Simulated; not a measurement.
# The cluster B8−: the relaxed shape and its frontier levels

Aim: characterise the cluster B8− as a doublet: its structure, frontier levels and distribution of charge and spin.

The runs use an electronic-structure code, Gaussian basis; UKS PBE0-D4/def2-TZVPD.

Levels to be run: a search for the lowest solution at PBE-D4/def2-SVP; a single point at PBE0-D4/def2-TZVPD.

3 further runs of the same task are left out: 3 set aside as unsound or not needed. Runs told in other sessions of the task aren't counted.

**1. The relaxed structure**

The doublet was relaxed beforehand with PBE-D4/def2-SVPD. At that level it is the lowest of the isomers that a small search found.

8 atoms, charge -1, spin multiplicity 2.

Atoms are counted from 1 here; the program's logs count them from 0.

Bond lengths: B1–B2 1.586 Å, B1–B3 1.807 Å, B1–B4 1.550 Å, B2–B3 1.787 Å, B2–B5 1.579 Å, B3–B4 1.829 Å, B3–B5 1.815 Å, B3–B6 1.797 Å, B3–B7 1.825 Å, B3–B8 1.792 Å, B4–B6 1.559 Å, B5–B7 1.547 Å, B6–B8 1.591 Å, B7–B8 1.567 Å. Angles: B2–B1–B3 63.2°, B2–B1–B4 128.7°, B3–B1–B4 65.5°, B1–B2–B3 64.5°, B1–B2–B5 129.4°, B3–B2–B5 64.9°, B1–B3–B2 52.3°, B1–B3–B4 50.5°, B1–B3–B5 104.3°, B1–B3–B6 101.4°, B1–B3–B7 154.6°, B1–B3–B8 154.0°, B2–B3–B4 102.8°, B2–B3–B5 52.0°, B2–B3–B6 153.7°, B2–B3–B7 102.3°, B2–B3–B8 153.6°, B4–B3–B5 154.8° and more.

As a file:

```
B     0.16932    1.79935    0.00621
B    -1.30546    1.21965    0.06100
B    -0.00017   -0.00003    0.00094
B     1.51184    1.02717   -0.06055
B    -1.79107   -0.28260    0.07665
B     1.71885   -0.51823   -0.07575
B    -0.93243   -1.56817    0.02958
B     0.62912   -1.67714   -0.03808
```

The ion is computed in the gas phase, without counter-ions or solvent.

Bonds by kind at the end (by distance):

| bond | count | shortest (Å) | longest (Å) |
| --- | --- | --- | --- |
| B–B | 14 | 1.547 | 1.829 |

**2. Searching for the lowest solution, PBE-D4/def2-SVP**

start.molden holds the orbitals of an earlier run on this state, given as this run's starting guess.

in.yaml reads:

```yaml
crystal:
  periodic: [false, false, false]
  atoms:
    - {symbol: B, position_ang: [0.169319, 1.799352, 0.006206]}
    - {symbol: B, position_ang: [-1.305458, 1.219649, 0.060997]}
    - {symbol: B, position_ang: [-0.000166, -0.000030, 0.000937]}
    - {symbol: B, position_ang: [1.511839, 1.027175, -0.060547]}
    - {symbol: B, position_ang: [-1.791073, -0.282598, 0.076647]}
    - {symbol: B, position_ang: [1.718854, -0.518230, -0.075749]}
    - {symbol: B, position_ang: [-0.932430, -1.568174, 0.029580]}
    - {symbol: B, position_ang: [0.629116, -1.677135, -0.038081]}
basis:
  gaussian: {orbitals: def2-SVP, initial_orbitals: start.molden}
total_charge: -1
magnetization: {spin_polarized: true, initial_magnetization: 1}
hamiltonian: {xc: pbe, dispersion: d4}
output: {orbitals: {seedname: orbitals}}
```

Run with:

```console
> dft run in.yaml --threads 4 --pin off --events-out ev --progress --plain --max-ram 4787MiB
```

The log of the run:

```text
Functional definition: PBE
  name "PBE"
  cite "Perdew, Burke & Ernzerhof, Phys. Rev. Lett. 77, 3865 (1996) doi:10.1103/PhysRevLett.77.3865"
  parent pbe
  parameter kappa = 0.804
  parameter beta = 0.06672455060314922
  exchange = pbe_x(kappa = kappa, mu = beta*pi^2/3)
  correlation = pbe_c(beta = beta)
1232 factors; their error is unknown
mean field evaluation 1: about -5208.8441 eV, gradient 2.2e2 eV
mean field evaluation 2: about -5283.1927 eV, gradient 1.0e2 eV
mean field evaluation 4: about -5364.1279 eV, gradient 3.0e1 eV
mean field evaluation 8: about -5393.5331 eV, gradient 3.4e-1 eV
mean field evaluation 16: about -5393.4961 eV, gradient 1.7e-5 eV
mean field evaluation 32: about -5393.5297 eV, gradient 1.2e0 eV
mean field evaluation 64: about -5393.4590 eV, gradient 2.0e0 eV
mean field -5393.49611812 eV, -198.2073264981 hartree, gradient 3.5e-6 eV, S^2 0.756953; 5 other end points of the search recorded, 0 dependent functions left out
reference -5393.49614898 eV, -198.2073276319 hartree; 21, 20 occupied and 91, 92 virtual orbitals, 1232 factors
Total energy: -5393.81670748 eV, -198.2191079397 hartree
```

Wall time 7 s (4 threads of Arm Neoverse V1, shared host).

From the report: HOMO -0.40 eV, LUMO -0.19 eV (over both spins); ⟨S²⟩ 0.757 (pure: 0.75).

**3. Single point, PBE0-D4/def2-TZVPD**

Changes to in.yaml since step 2:

```diff
@@ -12,6 +12,7 @@
 basis:
-  gaussian: {orbitals: def2-SVP, initial_orbitals: start.molden}
+  gaussian: {orbitals: def2-TZVPD, initial_orbitals: start.molden}
 total_charge: -1
 magnetization: {spin_polarized: true, initial_magnetization: 1}
-hamiltonian: {xc: pbe, dispersion: d4}
+hamiltonian: {xc: pbe0, dispersion: d4}
+scf: {omitted_lower_state_checks: [starts]}
 output: {orbitals: {seedname: orbitals}}
```

The command is unchanged.

The log of the run (excerpt; [...] marks lines left out):

```text
Functional definition: PBE0
  name "PBE0"
  cite "Adamo & Barone, J. Chem. Phys. 110, 6158 (1999) doi:10.1063/1.478522"
  cite "Perdew, Burke & Ernzerhof, Phys. Rev. Lett. 77, 3865 (1996) doi:10.1103/PhysRevLett.77.3865"
  parent pbe
[...]
1320 factors; their error is unknown
[...]
mean field -5399.78136148 eV, -198.4383049310 hartree, gradient 4.5e-6 eV, S^2 0.765661; 0 other end points of the search recorded, 0 dependent functions left out
reference -5399.78139450 eV, -198.4383061447 hartree; 21, 20 occupied and 275, 276 virtual orbitals, 1320 factors
Total energy: -5400.05194648 eV, -198.4482487466 hartree
Checks for a lower state left out: starts
```

It took 23 s on 4 threads of Arm Neoverse V1, shared host; peak memory 1.4 GiB.

From the report: HOMO -1.26 eV, LUMO 0.49 eV (over both spins); ⟨S²⟩ 0.766 (pure: 0.75).

Mulliken charges, from this run's orbitals:

| atom | value (e) |
| --- | --- |
| B1 | -0.16 |
| B2 | -0.13 |
| B3 | 0.18 |
| B4 | -0.22 |
| B5 | -0.18 |
| B6 | -0.14 |
| B7 | -0.21 |
| B8 | -0.14 |

Mulliken spin populations:

| atom | value (e) |
| --- | --- |
| B1 | 0.15 |
| B2 | 0.26 |
| B3 | -0.03 |
| B4 | 0.02 |
| B5 | 0.11 |
| B6 | 0.21 |
| B7 | 0.04 |
| B8 | 0.24 |

Largest Mayer bond orders: B5–B7 1.36; B1–B4 1.34; B4–B6 1.29; B7–B8 1.26; B2–B5 1.24; B1–B2 1.23; B6–B8 1.22; B3–B4 0.43; B3–B7 0.43; B3–B5 0.43.

**4. What came out**

```
                                          quantity                           value
                                       point group                              Cs
                                    commonest bond  B–B, 14 of mean length 1.688 Å
HOMO, LUMO at PBE0-D4/def2-TZVPD (over both spins)                  -1.26, 0.49 eV
                                              ⟨S²⟩                           0.766
```

**Reading.** No usable vibrations, so a minimum isn't proven. Whether this spin is the lowest isn't tested here. The point group is read from a loosely relaxed geometry; soft torsions can leave it below the true symmetry.
